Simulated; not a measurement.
Debugging a phonon calculation by linear response of RbLuO2, space group R-3m (the DFT code, driven from Python).

Script `rbluo2.py`:
```python
"""Zone-centre and zone-boundary phonons of RbLuO2 by linear response."""

from pathlib import Path

import dft as az
from ase import Atoms
import numpy as np


def main() -> None:
    atoms = Atoms(
        ["Rb", "Lu", "O", "O"],
        scaled_positions=[
            (0.0, 0.0, 0.0),
            (0.5, 0.5, 0.5),
            (0.223, 0.223, 0.223),
            (0.777, 0.777, 0.777),
        ],
        cell=[
            (1.7, 0.981495, 6.383333),
            (-1.7, 0.981495, 6.383333),
            (0.0, -1.962991, 6.383333),
        ],
        pbc=True,
    )
    cell = az.Crystal.from_ase(atoms)

    setup = (
        cell.calculation()
        .functional(az.Functional.PBESOL)
        .basis(470)
        .occupations("Fixed")
        .spin("collinear", total=12, lock="hard")
        .scf(max_iterations=100)
        .kpoints(6, 6, 6)
        .phonons("dfpt", points=[(0, 0, 0), (0, 0, 0.5)])
    )
    done = setup.run(threads=1, backend="cpu", runs_dir="runs")
    ph = done.phonons

    for q in ph.qpoints:
        print("q =", np.round(q.q_frac, 3), "1/cm:", " ".join(f"{w:.1f}" for w in q.omega_inv_cm))


if __name__ == "__main__":
    main()
```

`python rbluo2.py` gives:
```text
RunWarning: a single point of the input's cell can leave the moments in the input for a lower state (scf.lower_state_search): this run first made a single point of its cell. This run's own SCFs start from the density of the state that the single point found, with the moments in the input. The single point stayed on the moments in the input. Of the state that the single point found these notices stand: band_overlap_at_count.
RunWarning: iter 1: σ=0 fill of 29 bands saw a band overlap (occupied 17.5202 eV > unoccupied 16.9782 eV) — on an unconverged iterate often a transient of an unconverged empty band; one that stands at the close is told there (band_overlap_at_count); if the run fails to converge, the spectrum is likely genuinely metallic at σ=0 — use a smearing of finite width or the tetrahedron method (which not every kind of run takes: see the entry of scf.occupations.method in the input reference), with at least one empty band (raise scf.n_extra_bands, or leave it out; where the count is already the smallest k-point's plane-wave count, raise basis.ecutwfc first)
RunWarning: the bands overlap at the fill by count (29 filled at each k-point of a channel): the highest filled level, 17.520208 eV at k-index 11 in the ↑ solve channel, stands 0.5420 eV over the lowest empty one, 16.978210 eV at k-index 3 in the ↑ solve channel, so that a fill of the lowest levels lies lower and no gap is reported. A metal, or a carrier in a host's bands, wants a smearing of finite width or the tetrahedron method (`scf.occupations.method`). A defect's level that its images broaden is meant whole, and this fill is then the right one; a shifted mesh or single k-points narrow the overlap. Unless the moment is held, both spin channels have one count: a state with a net moment wants it held (`magnetization.spin_locking.lock_magnetization: hard`). A magnetic insulator that has lost its moments can overlap so too
RunWarning: the bands of the NSCF response pass on 68 k-points overlap at the fill by count (29 filled at each k-point of a channel): the highest filled level, 17.520208 eV at k-index 60 in the ↑ solve channel, stands 0.5420 eV over the lowest empty one, 16.978210 eV at k-index 3 in the ↑ solve channel, so that a fill of the lowest levels lies lower and no gap is reported. A metal, or a carrier in a host's bands, wants a smearing of finite width or the tetrahedron method (`scf.occupations.method`). A defect's level that its images broaden is meant whole, and this fill is then the right one; a shifted mesh or single k-points narrow the overlap. Unless the moment is held, both spin channels have one count: a state with a net moment wants it held (`magnetization.spin_locking.lock_magnetization: hard`). A magnetic insulator that has lost its moments can overlap so too
Traceback (most recent call last):
  File "rbluo2.py", line 46, in <module>
    main()
    ~~~~^^
  File "rbluo2.py", line 38, in main
    done = setup.run(threads=1, backend="cpu", runs_dir="runs")
  ...
dft.StepError: the response at this wavevector couples the highest filled band at k = (0.166667, -0.166667, 0) + q (solve channel 0), 17.518375 eV, to an empty band under it a wavevector away, 17.464020 eV, and its solver takes only pairs whose filled levels lie under their empty ones. Fill the bands by a smearing (scf.occupations.method), at a wavevector that carries the k mesh onto itself
The harmonic force constants that this run solved are whole in runs/<run>/results/second_order_force_constants.tsv
The last result that the run could keep is in <dir> where next_state_free_energy_ev on a file's second line is a number, the run has left its state, where lower_state_in_no_save there is true it has gone on to a lower one that no save has, where lower_state_not_kept there is true it has shown a lower one that it does not keep, where withdrawn there is true it has taken that telling back, where relaxation_convergence_pending there is true the relaxation had not been seen to end on it, where checkpoint_pending there is true a resume need not go on from it, and where ended_on there is non_converged, with further_exchange_loops ahead (goes_on_to, as later_telling there has it, where it stands), the run gives no result, that one neither; one whose goes_on_to is unconverged_end is of a structure not shown to be relaxed.
```
(Warnings from the package without file and line, repeats left out; library frames cut from the traceback.)

Why does it end like this?

The fault: an unphysical total moment is held. The change:

```diff
--- before
+++ after
@@ -32,3 +32,2 @@
         .occupations("Fixed")
-        .spin("collinear", total=12, lock="hard")
         .scf(max_iterations=100)
```

The mended script runs so:

```console
$ python rbluo2.py
q = [0. 0. 0.] 1/cm: -0.0 -0.0 -0.0 68.0 68.0 140.0 246.7 246.7 332.2 388.8 388.8 487.1
q = [0.  0.  0.5] 1/cm: 79.6 95.3 107.9 111.4 132.8 191.6 327.7 331.0 331.7 353.6 401.7 506.2
```

Caveats:
- The cell isn't relaxed first, so the values belong to this volume.
- No non-analytic term is added, so at the zone centre the longitudinal optical modes of a polar crystal aren't split off.
- The starting cell is as deposited in a crystallographic database; the results hold for this polymorph, which needn't be the stable one.
- The structure is taken as given; imaginary modes can come from an unrelaxed or unstable start.
- Timing: 3.6 min on 1 thread of Intel(R) Xeon(R) 6975P-C (Granite Rapids), on a shared host, peak memory 0.99 GiB.
